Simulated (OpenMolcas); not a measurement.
# Mn³⁺ among point charges: CASSCF and CASPT2 levels and susceptibility

Aim: the splitting of the states of Mn³⁺ in the field of 6 point charges, its lowest levels with spin-orbit coupling and its magnetic susceptibility.

Method: state-averaged CASSCF and CASPT2, spin-orbit coupling by RASSI with atomic mean-field integrals. Code: OpenMolcas 26.06.

## Step 1: The atom as given

| Property | Result |
| --- | --- |
| Species | Mn³⁺ (manganese, Z = 25, 22 electrons) |
| Basis | ANO-RCC-VDZP [5s4p2d1f], 34 functions |
| Scalar Hamiltonian | DKH2, point nucleus |
| Inactive shells | 1s 2s 2p 3s 3p |
| Active space | 4 electrons in 5 orbitals (3d) |
| Some configurations of this space | 3d4 |
| Orbitals | optimised for each spin and parity, averaged over all roots |

Outer shells as boxes (Hund's rule):

3d4
```
3d [↑ ][↑ ][↑ ][↑ ][  ]
```

The ion sits among 6 point charges of -1.6 e arranged as an octahedron (Oh), 1.89 Å from the ion.

Each step is its own input file, run in one work folder so that later steps find the files of earlier ones. Labels, J, g values, rates, χT and fits are worked out afterwards by a script from the matrices that RASSI stores. The input lists half of the charges; inversion (Group=XYZ) makes the rest.

## Step 2: Basis and integrals

a.inp reads:

```
&GATEWAY
Coord
1

Mn 0.0 0.0 0.0
Basis=ANO-RCC-VDZP
Group=XYZ
NoMove
AngMom=0.0 0.0 0.0
AMFI
XField
3 Angstrom 0
1.890000 0.000000 0.000000 -1.600000
0.000000 1.890000 0.000000 -1.600000
0.000000 0.000000 1.890000 -1.600000
&SEWARD
```

The run is started by

```console
$ OMP_NUM_THREADS=1 MOLCAS_MEM=1689 MOLCAS_PROJECT=a pymolcas a.inp > a.log
```

The program printed:

```text
Basis set label: MN.ANO-RCC...5S4P2D1F.

      Electronic valence basis set:
      ------------------
      Associated Effective Charge  25.000000 au
      Associated Actual Charge     25.000000 au
      Nuclear Model: Point charge

      Shell  nPrim  nBasis  Cartesian Spherical Contaminant
         s      21       5        X
         p      15       4        X
         d      10       2                 X
         f       6       1                 X
                  Relativistic Douglas-Kroll-Hess integrals:
                    - DKH order of Hamiltonian: 2
                    - DKH order of Properties : 0
                  Atomic mean-field integrals
```

## Step 3: Reference wave functions, quintets of even parity, 5 roots

a.inp reads:

```
&RASSCF
FileOrb=start.orb
Symmetry=1
Spin=5
nActEl=4 0 0
Inactive=3 6
Ras2=5 0
CIRoot=5 5 1
SDav=5
CIMx=300
Iter=120 100
PrWF=0.3
OrbListing=Nothing
MaxOrb=0
>>> COPY $Project.JobIph JOB001
```

start.orb holds the contracted functions of the basis, ordered by shell, or the orbitals of the step before.

The program printed, cut to the lines that bear on the results:

```text
[...]
      Number of active orbitals                  5
[...]
      Spin quantum number                      2.0
[...]
      Active orbitals                            5   0
[...]
      Number of CSFs                             5
      Number of root(s) required                 5
[...]
      Convergence after  7 iterations
[...]
      Natural orbitals and occupation numbers for root  1
      sym 1:   1.000000   1.000000   0.000000   1.000000   1.000000
      Natural orbitals and occupation numbers for root  2
      sym 1:   1.000000   1.000000   1.000000   1.000000  -0.000000
      Natural orbitals and occupation numbers for root  3
      sym 1:   1.000000   1.000000   1.000000   0.000000   1.000000
::    RASSCF root number  1 Total energy:  -1163.47950094
::    RASSCF root number  2 Total energy:  -1163.47950094
::    RASSCF root number  3 Total energy:  -1163.46242419
::    RASSCF root number  4 Total energy:  -1163.46242419
::    RASSCF root number  5 Total energy:  -1163.46242419
```

## Step 4: CASSCF: triplets of even parity, 45 roots

a.inp reads:

```
&RASSCF
FileOrb=start.orb
Symmetry=1
Spin=3
nActEl=4 0 0
Inactive=3 6
Ras2=5 0
CIRoot=45 45 1
SDav=45
CIMx=300
Iter=120 100
PrWF=0.3
OrbListing=Nothing
MaxOrb=0
>>> COPY $Project.JobIph JOB002
```

The program printed, cut to the lines that bear on the results:

```text
[...]
      Number of active orbitals                  5
[...]
      Spin quantum number                      1.0
[...]
      Active orbitals                            5   0
[...]
      Number of CSFs                            45
      Number of root(s) required                45
[...]
      Convergence after  7 iterations
[...]
      Natural orbitals and occupation numbers for root  1
      sym 1:   1.684453   0.996726   0.083645   1.000393   0.234783
      Natural orbitals and occupation numbers for root  2
      sym 1:   1.000753   1.687602   0.995528   0.085672   0.230446
      Natural orbitals and occupation numbers for root  3
      sym 1:   1.685570   0.995038   0.233335   1.001767   0.084290
::    RASSCF root number  1 Total energy:  -1163.38144634
::    RASSCF root number  2 Total energy:  -1163.38144634
::    RASSCF root number  3 Total energy:  -1163.38144634
[...]
::    RASSCF root number 27 Total energy:  -1163.32874644
::    RASSCF root number 28 Total energy:  -1163.32245055
::    RASSCF root number 29 Total energy:  -1163.32245055
::    RASSCF root number 30 Total energy:  -1163.32245055
```

## Step 5: Reference wave functions, singlets of even parity, 50 roots

a.inp reads:

```
&RASSCF
FileOrb=start.orb
Symmetry=1
Spin=1
nActEl=4 0 0
Inactive=3 6
Ras2=5 0
CIRoot=50 50 1
SDav=50
CIMx=300
Iter=120 100
PrWF=0.3
OrbListing=Nothing
MaxOrb=0
>>> COPY $Project.JobIph JOB003
```

The run is started by

```console
$ OMP_NUM_THREADS=1 MOLCAS_MEM=1689 MOLCAS_PROJECT=a pymolcas a.inp > a.log
```

The program printed, cut to the lines that bear on the results:

```text
[...]
      Number of active orbitals                  5
[...]
      Spin quantum number                      0.0
[...]
      Active orbitals                            5   0
[...]
      Number of CSFs                            50
      Number of root(s) required                50
[...]
      Convergence after  7 iterations
[...]
      Natural orbitals and occupation numbers for root  1
      sym 1:   1.248775   1.720959   0.120456   0.151360   0.758449
      Natural orbitals and occupation numbers for root  2
      sym 1:   1.712945   0.858169   0.119387   1.129341   0.180159
      Natural orbitals and occupation numbers for root  3
      sym 1:   1.312107   0.717345   0.153705   0.126354   1.690490
::    RASSCF root number  1 Total energy:  -1163.32875556
::    RASSCF root number  2 Total energy:  -1163.32875556
::    RASSCF root number  3 Total energy:  -1163.32875556
[...]
::    RASSCF root number 27 Total energy:  -1163.25216826
::    RASSCF root number 28 Total energy:  -1163.25216826
::    RASSCF root number 29 Total energy:  -1163.22895529
::    RASSCF root number 30 Total energy:  -1163.22895529
```

## Step 6: RASSI: spin-orbit coupling between the states

a.inp reads:

```
&RASSI
NrOfJobIphs=3 5 45 50
1 2 3 4 5
1 2 3 4 5 6 7 8 9 10 11 12 13 14 15 16 17 18 19 20 21 22 23 24 25 26 27
28 29 30 31 32 33 34 35 36 37 38 39 40 41 42 43 44 45
1 2 3 4 5 6 7 8 9 10 11 12 13 14 15 16 17 18 19 20 21 22 23 24 25 26 27
28 29 30 31 32 33 34 35 36 37 38 39 40 41 42 43 44 45 46 47 48 49 50
IphNames
JOB001
JOB002
JOB003
EJob
SpinOrbit
DIPRint=1.0
SOCoupling=1000.0
Subsets=2
Property=9
'ANGMOM' 1 'ANGMOM' 2 'ANGMOM' 3 'MLTPL  1' 1 'MLTPL  1' 2 'MLTPL  1' 3
'AMFI' 1 'AMFI' 2 'AMFI' 3
SOProperty=3
'ANGMOM' 1 'ANGMOM' 2 'ANGMOM' 3
```

The program printed, cut to the lines that bear on the results:

```text
SPIN-FREE ENERGIES:
  (Shifted by EMIN (a.u.) =      -1163.4795009429)
 SF State       Relative EMIN(au)   Rel lowest level(eV)    D:o, cm**(-1)      L_eff
     1             0.0000000000        0.0000000000              0.0000         2.0
     2             0.0000000000        0.0000000000              0.0000         2.0
     3             0.0170767526        0.4646821107           3747.9140         2.0
     4             0.0170767526        0.4646821107           3747.9140         2.0
     5             0.0170767526        0.4646821107           3747.9140         2.0
     6             0.0980546009        2.6682016194          21520.4974         4.5
     7             0.0980546009        2.6682016194          21520.4974         4.5
     8             0.0980546009        2.6682016194          21520.4974         4.5
     9             0.1082632456        2.9459929918          23761.0359         5.0
    10             0.1082632456        2.9459929918          23761.0359         5.0
[...]
Eigenvalues of complex Hamiltonian:
   -----------------------------------
  (Shifted by EMIN (a.u.) =      -1163.4795009429)
 SO State       Relative EMIN(au)   Rel lowest level(eV)    D:o, cm**(-1)     J-value
     1            -0.0004104221        0.0000000000              0.0000         2.0
     2            -0.0003115879        0.0026894146             21.6916         1.5
     3            -0.0003115879        0.0026894146             21.6916         2.4
     4            -0.0003115879        0.0026894146             21.6916         2.4
     5            -0.0002123633        0.0053894536             43.4689         2.2
     6            -0.0002123633        0.0053894536             43.4689         2.3
     7            -0.0001308631        0.0076071861             61.3561         2.3
     8            -0.0001308631        0.0076071861             61.3561         2.3
     9            -0.0001308631        0.0076071861             61.3561         2.3
    10            -0.0000479993        0.0098620271             79.5426         2.4
    11             0.0161761550        0.4513437565           3640.3329         1.6
[...]
```

These steps: 22 s of run time, 1 thread of Arm Neoverse V1, shared host.

States without spin-orbit coupling:

```csv
state,degeneracy,E (cm-1),free-ion L (%)
5E,2,0,D (100)
5T2,3,3748,D (100)
3T1,3,21520,H (72)
3E,2,23761,H (98)
3T1,3,24961,H (48)
3T2,3,25189,H (69)
3A2,1,27181,F (100)
3T1,3,28210,H (60)
3A1,1,29080,G (100)
3T2,3,29358,F (61)
3E,2,31144,G (95)
3T1,3,31647,G (72)
1T2,3,33085,I (60)
3T1,3,33087,F (46)
1E,2,33289,I (88)
3T2,3,34469,G (88)
1A2,1,35371,I (99)
1T2,3,35940,I (53)
1A1,1,36067,I (50)
1T1,3,36731,I (60)
3E,2,39066,D (96)
1T2,3,39168,I (84)
1E,2,40057,G (91)
3T2,3,40967,D (98)
```

With spin-orbit coupling:

```tsv
E (cm-1)	Degeneracy	Label	2S+1
0.0	1	A1	5
21.7	3	T1	5
43.5	2	E	5
61.4	3	T2	5
79.5	1	A2	5
3640	3	T2	5
3659	3	T1	5
3685	1	A1	5
3931	3	T1	5
3942	2	E	5
4109	3	T2	5
21517	1	A1	3
21560	3	T2	3
21573	3	T1	3
21581	2	E	3
23816	3	T1	3
23817	3	T2	3
24382	1	A1	3
24708	3	T1	3
25117	2	E	3
25185	3	T1	3
25324	3	T2	3
25385	2	E	3
25392	3	T2	3
```

The table of states holds 24 of 43 computed; the rest, higher up, is left out.

Powder χT (cm³ K/mol): 0.31 at 2 K, 0.77 at 5 K, 1.42 at 10 K, 2.05 at 20 K, 2.51 at 50 K, 2.65 at 100 K, 2.70 at 150 K, 2.73 at 200 K, 2.75 at 250 K, 2.77 at 300 K.

Orbitals of the lowest block (energies include the constant potential of the surroundings):

```csv
shell,space,energy (hartree),mean occupation,⟨r²⟩ (bohr²)
1s,inactive,-241.1493,2.000,0.00495
2s,inactive,-28.2208,2.000,0.0910
2p,inactive,-23.5774,6.000,0.0745
3s,inactive,-2.5332,2.000,0.827
3p,inactive,-1.1315,6.000,0.938
3d,RAS2,,4.000,1.33
```

## Step 7: CASPT2: IPEA 0.25, imaginary shift 0.1 (closed shells correlated: 3s 3p)

a.inp reads:

```
>>> COPY JOB001 $Project.JobIph
&CASPT2
Multistate=5 1 2 3 4 5
NoMult
Frozen=2 3
IPEA=0.25
Imaginary=0.1
MaxIter=60
WThr=0.0 0.3 0.05
PrWF=0.5
NoMix
>>> COPY JOB002 $Project.JobIph
&CASPT2
Multistate=45 1 2 3 4 5 6 7 8 9 10 11 12 13 14 15 16 17 18 19 20 21 22
23 24 25 26 27 28 29 30 31 32 33 34 35 36 37 38 39 40 41 42 43 44 45
NoMult
Frozen=2 3
IPEA=0.25
Imaginary=0.1
MaxIter=60
WThr=0.0 0.3 0.05
PrWF=0.5
NoMix
>>> COPY JOB003 $Project.JobIph
&CASPT2
Multistate=50 1 2 3 4 5 6 7 8 9 10 11 12 13 14 15 16 17 18 19 20 21 22
23 24 25 26 27 28 29 30 31 32 33 34 35 36 37 38 39 40 41 42 43 44 45 46
47 48 49 50
NoMult
Frozen=2 3
IPEA=0.25
Imaginary=0.1
MaxIter=60
WThr=0.0 0.3 0.05
PrWF=0.5
NoMix
```

The run is started by

```console
$ OMP_NUM_THREADS=1 MOLCAS_MEM=1689 MOLCAS_PROJECT=a pymolcas a.inp > a.log
```

The program printed, cut to the lines that bear on the results:

```text
[...]
      Active orbitals                            5   0
[...]
      E2 (Variational):          -0.2616939383
      Total energy:           -1163.7411948812
[...]
::    CASPT2 Root  1     Total energy:  -1163.74119488
::    CASPT2 Root  2     Total energy:  -1163.74126071
[...]
::    CASPT2 Root 27     Total energy:  -1163.53143589
::    CASPT2 Root 28     Total energy:  -1163.53127768
::    CASPT2 Root 29     Total energy:  -1163.51628746
::    CASPT2 Root 30     Total energy:  -1163.51602498
```

This run: 6.7 s of run time, 1 thread of Arm Neoverse V1, shared host.

SS-CASPT2: lowest energy less the reference's lowest, -0.2617 hartree; reference weights 0.945 to 0.961.

States without spin-orbit coupling:

```csv
state,degeneracy,E (cm-1),free-ion L (%)
5E,2,0,D (100)
5T2,3,4200,D (100)
3T1,3,20542,H (72)
3T1,3,22391,H (48)
3E,2,22653,H (98)
3T2,3,23405,H (69)
3A2,1,23993,F (100)
3A1,1,26090,G (100)
3T1,3,26787,H (60)
3T2,3,27437,F (61)
3E,2,28404,G (95)
3T1,3,29280,G (72)
1T2,3,31114,I (60)
1E,2,31599,I (88)
3T1,3,32088,F (46)
3T2,3,32316,G (88)
1A1,1,32488,I (50)
1T2,3,32869,I (53)
1A2,1,33627,I (99)
1T1,3,33971,I (60)
3E,2,34000,D (96)
3T2,3,35888,D (98)
1E,2,36482,G (91)
1T2,3,37937,I (84)
```

With spin-orbit coupling:

```
E (cm-1)  Degeneracy  Label  2S+1
       0           1     A1     5
      20           3     T1     5
      40           2      E     5
      57           3     T2     5
      74           1     A2     5
    4090           3     T2     5
    4100           3     T1     5
    4120           1     A1     5
    4370           3     T1     5
    4380           2      E     5
    4550           3     T2     5
   20460           1     A1     3
   20560           3     T2     3
   20570           3     T1     3
   20580           2      E     3
   21880           1     A1     3
   22140           3     T1     3
   22690           3     T2     3
   22700           3     T1     3
   22810           2      E     3
   22820           3     T2     3
   23330           2      E     3
   23400           3     T1     3
   23540           3     T2     3
```

Powder χT (cm³ K/mol): 0.34 at 2 K, 0.85 at 5 K, 1.53 at 10 K, 2.15 at 20 K, 2.57 at 50 K, 2.69 at 100 K, 2.73 at 150 K, 2.76 at 200 K, 2.77 at 250 K, 2.79 at 300 K.

A ligand-field fit to the states below 45000 cm-1 gives 10Dq = 4283 cm-1, B = 948 cm-1 and C = 4391 cm-1 (C/B = 4.63), with a deviation of 625 cm-1.

## Step 8: The methods side by side

A. CASSCF
B. SS-CASPT2, IPEA 0.25, imaginary shift 0.1 (closed shells correlated: 3s 3p)

```csv
method,ground state,first state of that spin (cm-1),first gap with spin-orbit (cm-1),χT at 300 K
A,5E,5T2 3748,21.7,2.77
B,5E,5T2 4200,20.1,2.79
```

## Step 9: What came out

```
                                            quantity                                                                        value
                                              method  SS-CASPT2, IPEA 0.25, imaginary shift 0.1 (closed shells correlated: 3s 3p)
                              spin-free ground state                                               5E, 2-fold in its orbital part
first state of the same spin within the active space                                                             5T2 at 4200 cm⁻¹
                                        lowest level                                                                    1-fold A1
                                          next level                                                                    20.1 cm⁻¹
                                         χT at 300 K                                                               2.79 cm³ K/mol
                           effective moment at 300 K                                                                      4.72 μB
```

Cost by method:

```csv
method,time of its own steps,time with the reference
A. CASSCF,22 s,22 s
"B. SS-CASPT2, IPEA 0.25, imaginary shift 0.1, +3s 3p",6.7 s,29 s
```

Times are of one thread on a shared host.

**Reading.** The spin-free ground state (5E) comes to 100 % from free-ion D terms and keeps the highest spin of the shell. χT at 300 K is 2.79, against 3.01 cm³ K/mol for the spin alone; near agreement at one temperature doesn't show that the orbital moment is quenched. An active space of the d shell alone favours high spin; real ions in strong fields can be low spin. A ligand-field fit to the states below 45000 cm-1 gives 10Dq = 4283 cm-1, B = 948 cm-1 and C = 4391 cm-1 (C/B = 4.63), with a deviation of 625 cm-1. CASPT2 does not keep the components of a term degenerate, and the means are used. An orbital doublet at a regular site is open to a Jahn-Teller distortion, which this geometry leaves out. The field of point charges can differ much from that of real complexes. With metal d orbitals alone active, the gaps between spin states are rough; where two lie within a few thousand cm-1, their order is open. This is an electrostatic model: the charges have no orbitals.
